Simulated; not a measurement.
**Fe2Pt: energy landscapes**

The task, for Fe2Pt: relax the cell and disturb the structure and relax it again.

Computed with an electronic-structure code (DFT PBE, scalar-relativistic, plane waves, PAW, unless a step's input says otherwise).

3 further runs of the same task are left out: 3 that didn't finish.

## (1) The structure to begin with

It takes space group P-3m1 (No. 164, trigonal). Conventional cell: a = 2.618 Å, b = 2.618 Å, c = 6.277 Å, α = 90.00°, β = 90.00°, γ = 120.00°. Fe (site symmetry 3m) has 9 Fe at 2.36 to 2.62 Å and 3 Pt at 2.69 Å as nearest neighbours. Pt (site symmetry -3m) is surrounded by 6 Pt at 2.62 Å and 6 Fe at 2.69 Å.

As a file:

```cif
data_structure
_symmetry_space_group_name_H-M 'P 1'
_symmetry_Int_Tables_number 1
_cell_length_a 2.6176
_cell_length_b 2.6176
_cell_length_c 6.2769
_cell_angle_alpha 90.000
_cell_angle_beta 90.000
_cell_angle_gamma 120.000
_cell_volume 37.25
loop_
_atom_site_label
_atom_site_type_symbol
_atom_site_fract_x
_atom_site_fract_y
_atom_site_fract_z
_atom_site_occupancy
Fe1 Fe 0.33333 0.66667 0.64454 1
Fe2 Fe 0.66667 0.33333 0.35546 1
Pt1 Pt 0.00000 0.00000 0.00000 1
```

The structure comes from the Materials Project (structure only).

## (2) Quick check of gap, pressure and forces

Input file input.yaml:

```yaml
crystal:
  lattice:
    - [2.617599916, 0.0, 0.0]
    - [-1.308799958, 2.2669080242, 0.0]
    - [0.0, 0.0, 6.276851]
  atoms:
    - { symbol: Fe, position: [0.33333333, 0.66666667, 0.64454], spin: 4.0 }
    - { symbol: Fe, position: [0.66666667, 0.33333333, 0.35546], spin: 4.0 }
    - { symbol: Pt, position: [0.0, 0.0, 0.0] }
basis:
  ecutwfc: 420
kpoints:
  mp_grid: { grid: [6, 6, 4] }
hamiltonian:
  xc: pbe
scf:
  occupations: { method: gaussian, width: 0.1 }
  lower_state_search: "off"
output:
  forces: true
  stress: true
  eigenvalues: true
  populations: true
magnetization:
  spin_polarized: true
```

The run is started by

```bash
$ dft run input.yaml --threads 1 --pin off --max-ram 2560MiB --backend cpu --events-out ev --progress --plain --runs-dir out
```

What it wrote, cut to the lines that bear on the results:

```text
[...]
SCF converged after 14 iterations
an eigenvalue changed by more than its tolerance at an iteration that met the thresholds in force, so the SCF went on 1 time: the last check found none over its tolerance
Magnetization: 5.6166 μB (27.8083 up, 22.1917 down)
Absolute magnetization: 5.7978 μB (∫|ρ↑−ρ↓|, with the PAW one-centre terms)
Spin contamination: 0.0870 ħ² per cell (⟨S²⟩ above its minimum at these occupations)
Per-site moments (μB) at R_I (Å): [(2.6525224181455753, 0.9740938556525127), (2.6525224181455758, 0.9740938556525127), (0.27313636767738203, 1.0797599653499956)]
Free energy (F): -21483.770192 eV
[...]
E sigma→0 (E₀):  -21483.760274 eV
Entropy (-TS):   -0.019836 eV (-6.612 meV/atom)
Fermi energy:    21.189962 eV
[...]
--- Forces (eV/Å), atoms counted from 1 ---
  atom   1  Fe     0.00000000     0.00000000     0.94262283
  atom   2  Fe    -0.00000000    -0.00000000    -0.94262283
  atom   3  Pt     0.00000000     0.00000000     0.00000000
[...]
--- Stress (GPa, compression-positive) ---
       28.401246      -0.000000       0.000000
        0.000000      28.401246      -0.000000
        0.000000      -0.000000       9.789164
  P = ⅓ Tr σ = 22.1972 GPa (221.972 kbar)
--- Band table (eV; the first three rows and the last of 48) ---
[...]
--- Löwdin populations: 3 sites ---
  site symbol       q [e]    m [muB]
     0     Fe     15.7088     2.7293
     1     Fe     15.7088     2.7293
     2     Pt     17.9821     0.2824
  spilling = 0.012004 (of n_electrons = 50.000000)
```

Wall time 8.4 s (1 thread of Intel Xeon Platinum 8259CL at 2.50GHz (Skylake/Cascade Lake), shared host); peak memory 0.4 GiB.

By site:

| atom | moment in the atom's sphere (μB) | Löwdin electrons |
| --- | --- | --- |
| Fe1 | 2.65 | 15.71 |
| Fe2 | 2.65 | 15.71 |
| Pt3 | 0.27 | 17.98 |

The Löwdin counts miss 0.60 of the 50 electrons, which the atomic orbitals do not span, so they are no charges.

The probe gives pressure 22.2 GPa, largest force 0.94 eV/Å, gap on this mesh none (metal). Stress or forces are large, so a loose relaxation on a coarse mesh comes first.

## (3) A loose first relaxation

Input file input.yaml:

```yaml
crystal:
  lattice:
    - [2.617599916, 0.0, 0.0]
    - [-1.308799958, 2.2669080242, 0.0]
    - [0.0, 0.0, 6.276851]
  atoms:
    - { symbol: Fe, position: [0.33333333, 0.66666667, 0.64454], spin: 2.92 }
    - { symbol: Fe, position: [0.66666667, 0.33333333, 0.35546], spin: 2.92 }
    - { symbol: Pt, position: [0.0, 0.0, 0.0], spin: 0.3 }
basis:
  ecutwfc: 420
kpoints:
  mp_grid: { grid: [12, 12, 4] }
hamiltonian:
  xc: pbe
scf:
  occupations: { method: gaussian, width: 0.1 }
output:
  forces: true
  stress: true
  eigenvalues: true
  populations: true
magnetization:
  spin_polarized: true
relax:
  adjacent_minimum: "off"
  f_tol: 0.05
  max_steps: 80
  cell: { stress_tol: 0.5 }
```

The run is started by

```bash
$ dft run input.yaml --threads 1 --pin off --max-ram 2560MiB --backend cpu --events-out ev --progress --plain --runs-dir out
```

What it wrote:

```text
Warning: RAYON_NUM_THREADS=1 ignored (pool sized by the plan → 1); use --threads N
Engine: dft, x86_64-unknown-linux-gnu
Pseudopotentials: kind: paw
Pseudopotential: Fe, paw, valence charge 16, recommended cutoff 420 eV (normal), Fe.paw
Pseudopotential: Pt, paw, valence charge 18, recommended cutoff 420 eV (normal), Pt.paw
Functional definition: PBE
  parameter kappa = 0.804
  parameter beta = 0.06672455060314922
  exchange = pbe_x(kappa = kappa, mu = beta*pi^2/3)
  correlation = pbe_c(beta = beta)
Crystal: 3 atoms, lattice volume = 37.246 Å³
Basis set: ecut = 420 eV, 759 PW (Γ), exchange–correlation on 36×36×90 points (8 copies of the dense FFT grid, shifted against one another)
Bands: 34, of which v1, the nominal top of the filled ones, is band 25 counted from 1 (24 counted from 0)
Symmetry: 12 space group operations
Space group: P-3m1 (ITA 164), of the structure as read, at distance tolerance 3.3e-5 Å
Magnetic group: BNS 164.85 (UNI 1315), of the structure as read, at distance tolerance 3.3e-5 Å
k-points: 69 of 576
Non-local potential: Fe, projectors of the file, l = 0: 3, l = 1: 2, l = 2: 3, l = 3: 1
Non-local potential: Pt, projectors of the file, l = 0: 3, l = 1: 2, l = 2: 2, l = 3: 1
PAW form: soft (Blöchl's): semilocal exchange-correlation on the pseudo side does not see the compensation charge
PAW one-centre angular grid: Fe, 590 points (default); XC on 64 Gauss nodes
PAW one-centre angular grid: Pt, 590 points (default); XC on 64 Gauss nodes
Initial density: superposition of atomic densities (chi_scale 0.1, normalization cell)
Starting moments: Σ|m| = 6.14 μB on 3 of 3 sites
Initial wavefunctions: pseudopotential atomic-orbital guess
Functional: x = pbe(κ = 0.804, μ = 0.2195149727645171), c = pbe(β = 0.06672455060314922)
SCF iter   1: F=—  HF=-21483.189997 eV  |F-HF|=—  |Δ(HF+E_count)|=         —  Δρ=6.08e-2 (↑4.58e-2 ↓6.08e-2)  dr2=9.09e0  dr2_m=9.14e-2  M=5.477 μB ∫|m|=5.552 μB  β_m=0.30  ethr=3.10e-3  ⟨swp⟩=5.5  Hψ=16030  notcnv=0
Mixer restart at iter 1: flushing history
preconditioner: auto → Kerker (q_TF=auto, 2.866 Å⁻¹)  [metal: Δε(μ)=0.003 eV  Ē_g=9.257 eV  σ=0.100 eV  W_gap=0.02  n_scr=10 (ndim 8)  ℏωp=31.0 eV  f_vac=0.000  D(μ)=4.98/eV (n_scr^D=80)]
spin=Collinear: Kerker preconditioning applied to the charge; magnetization (m = ρ↑ − ρ↓) channel mixes plain (no charge-response kernel on spin).
SCF iter   2: F=—  HF=-21483.229418 eV  |F-HF|=—  |Δ(HF+E_count)|=   3.94e-2  Δρ=4.30e-2 (↑3.25e-2 ↓4.30e-2)  dr2=6.99e0  dr2_m=5.96e-2  M=5.457 μB ∫|m|=5.558 μB  β_m=0.64  ethr=3.10e-3  ⟨swp⟩=2.0  Hψ=6576  notcnv=0  defer=359
SCF iter   3: F=—  HF=-21483.911498 eV  |F-HF|=—  |Δ(HF+E_count)|=   6.82e-1  Δρ=2.33e-2 (↑2.33e-2 ↓1.64e-2)  dr2=1.23e0  dr2_m=1.53e-2  M=5.347 μB ∫|m|=5.504 μB  β_m=0.61  ethr=3.10e-3  ⟨swp⟩=3.1  Hψ=8921  notcnv=0  defer=362
SCF iter   4: F=—  HF=-21483.622086 eV  |F-HF|=—  |Δ(HF+E_count)|=   2.89e-1  Δρ=1.06e-2 (↑1.06e-2 ↓9.08e-3)  dr2=3.83e-1  dr2_m=8.53e-4  M=5.384 μB ∫|m|=5.556 μB  β_m=0.68  ethr=2.47e-3  ⟨swp⟩=2.6  Hψ=7351  notcnv=0  defer=360
SCF iter   5: F=—  HF=-21483.666017 eV  |F-HF|=—  |Δ(HF+E_count)|=   4.39e-2  Δρ=7.97e-3 (↑4.06e-3 ↓7.97e-3)  dr2=4.25e-2  dr2_m=2.34e-3  M=5.434 μB ∫|m|=5.602 μB  β_m=0.84  ethr=7.65e-4  ⟨swp⟩=2.0  Hψ=7203  notcnv=0  defer=360
SCF iter   6: F=—  HF=-21483.689835 eV  |F-HF|=—  |Δ(HF+E_count)|=         —  Δρ=5.49e-3 (↑5.49e-3 ↓3.23e-3)  dr2=2.12e-3  dr2_m=6.16e-3  M=5.521 μB ∫|m|=5.700 μB  β_m=0.84  ethr=8.50e-5  ⟨swp⟩=2.2  Hψ=8138  notcnv=0  defer=349
Mixer restart at iter 6: flushing history
SCF iter   7: F=—  HF=-21483.689333 eV  |F-HF|=—  |Δ(HF+E_count)|=   5.02e-4  Δρ=1.47e-3 (↑3.75e-4 ↓1.47e-3)  dr2=7.09e-4  dr2_m=1.82e-4  M=5.521 μB ∫|m|=5.702 μB  β_m=0.89  ethr=4.24e-6  ⟨swp⟩=2.0  Hψ=7853  notcnv=0  defer=349
SCF iter   8: F=—  HF=-21483.689492 eV  |F-HF|=—  |Δ(HF+E_count)|=   1.59e-4  Δρ=1.69e-3 (↑1.69e-3 ↓5.96e-4)  dr2=1.23e-3  dr2_m=1.09e-4  M=5.524 μB ∫|m|=5.706 μB  β_m=0.72  ethr=1.42e-6  ⟨swp⟩=2.0  Hψ=8531  notcnv=0  defer=349
SCF iter   9: F=—  HF=-21483.689090 eV  |F-HF|=—  |Δ(HF+E_count)|=   4.02e-4  Δρ=1.21e-4 (↑1.21e-4 ↓8.31e-5)  dr2=1.25e-5  dr2_m=8.59e-7  M=5.523 μB ∫|m|=5.705 μB  β_m=0.86  ethr=1.42e-6  ⟨swp⟩=2.0  Hψ=7513  notcnv=0  defer=349
SCF iter  10: F=—  HF=-21483.689087 eV  |F-HF|=—  |Δ(HF+E_count)|=   2.40e-6  Δρ=3.52e-5 (↑2.75e-5 ↓3.52e-5)  dr2=1.22e-6  dr2_m=1.28e-8  M=5.523 μB ∫|m|=5.705 μB  β_m=0.93  ethr=2.51e-8  ⟨swp⟩=2.2  Hψ=7845  notcnv=0  defer=349
SCF iter  11: F=—  HF=-21483.689087 eV  |F-HF|=—  |Δ(HF+E_count)|=   1.77e-7  Δρ=1.56e-5 (↑1.27e-5 ↓1.56e-5)  dr2=4.06e-7  dr2_m=2.04e-9  M=5.523 μB ∫|m|=5.705 μB  β_m=0.97  ethr=2.45e-9  ⟨swp⟩=2.0  Hψ=6093  notcnv=0  defer=349
SCF iter  12: F=—  HF=-21483.689087 eV  |F-HF|=—  |Δ(HF+E_count)|=   3.66e-8  Δρ=1.35e-5 (↑1.35e-5 ↓1.17e-5)  dr2=2.71e-7  dr2_m=4.46e-10  M=5.523 μB ∫|m|=5.705 μB  β_m=0.98  ethr=8.12e-10  ⟨swp⟩=1.0  Hψ=4692  notcnv=0  defer=349
SCF iter  13: F=—  HF=-21483.689087 eV  |F-HF|=—  |Δ(HF+E_count)|=   4.18e-8  Δρ=2.08e-6 (↑1.93e-6 ↓2.08e-6)  dr2=2.53e-9  dr2_m=8.42e-10  M=5.523 μB ∫|m|=5.705 μB  β_m=0.99  ethr=5.42e-10  ⟨swp⟩=2.1  Hψ=5407  notcnv=0  defer=349
SCF iter  14: F=-21483.689087 eV  HF=-21483.689087 eV  |F-HF|=7.85e-9  |Δ(HF+E_count)|=   1.51e-9  Δρ=2.24e-6 (↑1.30e-6 ↓2.24e-6)  dr2=8.29e-9  dr2_m=1.78e-10  M=5.523 μB ∫|m|=5.705 μB  ethr=5.06e-12  ⟨swp⟩=7.4  Hψ=18050  notcnv=0
SCF 1 converged in 14 iterations: F = -21483.689087 eV  dr2 = 8.29e-9
relax step   1: F+E_penalty+E_count = -21483.68908693 eV  Δ(F+E_penalty+E_count) = +0.000e0 eV  max|allowed force component| = 8.034e-1 eV/Å  Δτ_max = 0.0000 Å  P = +21.646 GPa  Ω = 37.246 Å³  (14 SCF iters, dr2 threshold 1.00e-7 eV, accepted)
[... 18 lines left out ...]
relax step   2: F+E_penalty+E_count = -21483.98286588 eV  Δ(F+E_penalty+E_count) = -2.938e-1 eV  max|allowed force component| = 5.330e-1 eV/Å  Δτ_max = 0.0015 Å  P = +0.534 GPa  Ω = 40.680 Å³  energy of the carried Pulay correction = -2.165e-3 eV  (9 SCF iters, dr2 threshold 3.00e-7 eV, accepted)
[... 14 lines left out ...]
relax step   3: F+E_penalty+E_count = -21484.00210150 eV  Δ(F+E_penalty+E_count) = -1.924e-2 eV  max|allowed force component| = 3.472e-1 eV/Å  Δτ_max = 0.0142 Å  P = +0.395 GPa  Ω = 40.717 Å³  energy of the carried Pulay correction = -2.187e-3 eV  (9 SCF iters, dr2 threshold 3.00e-7 eV, accepted)
[... 15 lines left out ...]
relax step   4: F+E_penalty+E_count = -21484.00855579 eV  Δ(F+E_penalty+E_count) = -6.454e-3 eV  max|allowed force component| = 1.105e-1 eV/Å  Δτ_max = 0.0167 Å  P = -0.083 GPa  Ω = 40.829 Å³  energy of the carried Pulay correction = -2.254e-3 eV  (9 SCF iters, dr2 threshold 3.00e-7 eV, accepted)
[... 12 lines left out ...]
relax step   5: F+E_penalty+E_count = -21484.01089582 eV  Δ(F+E_penalty+E_count) = -2.340e-3 eV  max|allowed force component| = 4.798e-3 eV/Å  Δτ_max = 0.0080 Å  P = +0.112 GPa  Ω = 40.819 Å³  energy of the carried Pulay correction = -2.249e-3 eV  (8 SCF iters, dr2 threshold 3.00e-7 eV, accepted)
[... 15 lines left out ...]
relax step   6: F+E_penalty+E_count = -21484.01520241 eV  Δ(F+E_penalty+E_count) = -4.307e-3 eV  max|allowed force component| = 5.253e-3 eV/Å  Δτ_max = 0.0000 Å  P = +0.329 GPa  Ω = 40.819 Å³  stress off target by 4.40e-1 GPa  SCF on the basis re-selected at this cell (its energy is not comparable with the rows above)  (10 SCF iters)
basis re-selected at this cell: Δ(F+E_penalty+E_count) = -4.307e-3 eV, ΔP = +0.217 GPa vs the last step (what re-selecting the basis moved, of the pressure what is left beyond the Pulay correction that the steps carried, after the strain that the cell walked since its last selection, with what the two solves' SCF thresholds leave and, on support functions, any second-order correction that the steps lacked; it is no measure of the basis error at this ecutwfc). The dense FFT grid was sized anew with the basis: this SCF ran on 20×20×45 points, the steps before it on 18×18×45, so part of this shift can come from that change (see relax.cell in the input reference). This SCF's stress stands 4.40e-1 GPa from its target on what of the cell is left free (relax.cell.stress_tol is 5.00e-1 GPa) and its largest allowed force component is 5.25e-3 eV/Å (relax.f_tol is 5.00e-2 eV/Å): within both
SCF converged after 10 iterations
Magnetization: 5.9396 μB (27.9698 up, 22.0302 down)
Absolute magnetization: 6.1787 μB (∫|ρ↑−ρ↓|, with the PAW one-centre terms)
Spin contamination: 0.1318 ħ² per cell (⟨S²⟩ above its minimum at these occupations)
Per-site moments (μB) at R_I (Å): [(2.81393985997552, 1.0128071584229794), (2.81393985997552, 1.0128071584229794), (0.3327769697152989, 1.1068711705254337)]
Free energy (F): -21484.015202 eV
Harris-Foulkes:  -21484.015202 eV  (|F-HF|=2.66e-10)
Internal energy: -21483.997961 eV  (E = F + TS)
E sigma→0 (E₀):  -21484.006581 eV
Entropy (-TS):   -0.017242 eV (-5.747 meV/atom)
Fermi energy:    19.071908 eV
--- Per-component energies (eV) ---
  E_band       = -625.260278
  E_kinetic    = 1331.928922
  E_local      = -5935.384137  (includes V_loc(G=0)·N_el)
  E_nonlocal   = 643.695731
  E_hartree    = 2415.104640
  E_xc         = -495.512626
  E_vxc        = -603.654616  (∫ρ·V_xc dr)
  E_paw        = -12190.350116  (= ΣΔE_a)
  E_vpaw       = -892.058613  (= ΣTr[D̂ρ^β])
  E_aug_tail   = 0.002135  (compensation charges beyond the density's cutoff)
  E_ewald      = -7253.482510
  E_smearing   = -0.017242  (= −TS)
  E_closure    = 0.000000  (closes the sum)
  Σ components = -21484.015202   (vs F -21484.015202, Δ=0.00e0)
--- Forces (eV/Å), atoms counted from 1 ---
  atom   1  Fe     0.00000000     0.00000000    -0.00525334
  atom   2  Fe    -0.00000000    -0.00000000     0.00525334
  atom   3  Pt     0.00000000    -0.00000000     0.00000000
  max |Σ_I F_I| component: 5.26e-31 eV/Å
--- Stress (GPa, compression-positive) ---
        0.439819       0.000000      -0.000000
        0.000000       0.439819      -0.000000
       -0.000000      -0.000000       0.108440
  P = ⅓ Tr σ = 0.3294 GPa (3.294 kbar)
--- Band table (eV; the first three rows and the last of 138) ---
  k-point 0 ↑: bands = ["-79.6856", "-69.5992", "-69.5485", "-35.7646", "-35.5604", "-35.5604", "-35.5536", "-35.5061", "-35.5061", "-33.9256", "-33.7388", "-33.7388", "9.6631", "12.2746", "13.8482", "15.2111", "15.2111", "16.0016", "16.0016", "16.0353", "16.1177", "16.1177", "16.4162", "17.0338", "17.2288", "17.2288", "17.8634", "17.8634", "17.8842", "17.8842", "29.9999", "30.7367", "34.2639", "37.4987"]
[... 3 lines left out ...]
--- Relaxed structure (5 steps of the walk, 5 accepted, 1 SCFs on fresh bases) ---
  F+E_penalty+E_count = -21484.01520241 eV   max|allowed force component| = 5.253e-3 eV/Å   (the final SCF, on the basis selected at the relaxed cell)
  cell:  # Å, volume = 40.8190 Å³
    - [2.76052327936002, 3.4224585449497895e-33, 3.931739108282262e-18]
    - [-1.38026163968001, 2.390683287664091, -1.965869554141076e-18]
    - [9.428079670507109e-18, 1.9257545899214083e-31, 6.18513224734303]
  atoms:
    - { symbol: Fe, position: [0.33333333333333337, 0.6666666666666667, 0.6509826644667135] }
    - { symbol: Fe, position: [0.6666666666666666, 0.33333333333333337, 0.34901733553328657] }
    - { symbol: Pt, position: [1.025258773308575e-34, -3.1151432056498977e-34, 1.8546030753437107e-68] }
--- Löwdin populations: 3 sites ---
  site symbol       q [e]    m [muB]
     0     Fe     15.6863     2.8728
     1     Fe     15.6863     2.8728
     2     Pt     18.0233     0.3443
  spilling = 0.012083 (of n_electrons = 50.000000)
```

Wall time 89 s (1 thread of Intel Xeon Platinum 8259CL at 2.50GHz (Skylake/Cascade Lake), shared host); peak memory 0.52 GiB.

The steps of the relaxation:

```csv
step,E - E(step 1) (eV/cell),largest force component (eV/Å),pressure (GPa),volume (Å³)
1,0.0000,0.8034,21.65,37.25
2,-0.2938,0.5330,0.53,40.68
3,-0.3130,0.3472,0.40,40.72
4,-0.3195,0.1105,-0.08,40.83
5,-0.3218,0.0048,0.11,40.82
6,-0.3261,0.0053,0.33,40.82
```

Step 1 is the start. Step 6 repeats the geometry before it on a plane-wave basis chosen anew for that cell, so its energy need not be comparable with the rows above.

|  | before | after | change |
| --- | --- | --- | --- |
| a (Å) | 2.618 | 2.761 | +5.5 % |
| b (Å) | 2.618 | 2.761 | +5.5 % |
| c (Å) | 6.277 | 6.185 | -1.5 % |
| volume (Å³/atom) | 12.42 | 13.61 | +9.6 % |
| shortest distance (Å) | 2.361 | 2.455 | +4.0 % |
| space group (0.01 Å) | P-3m1 | P-3m1 | same |

The run keeps the 12 symmetry operations of the start, so it could not have lowered the symmetry.

Per atom:

| atom | moment in the atom's sphere (μB) | Löwdin electrons |
| --- | --- | --- |
| Fe1 | 2.81 | 15.69 |
| Fe2 | 2.81 | 15.69 |
| Pt3 | 0.33 | 18.02 |

The Löwdin counts miss 0.60 of the 50 electrons, which the atomic orbitals do not span, so they are no charges.

[end of part 1 of 4]
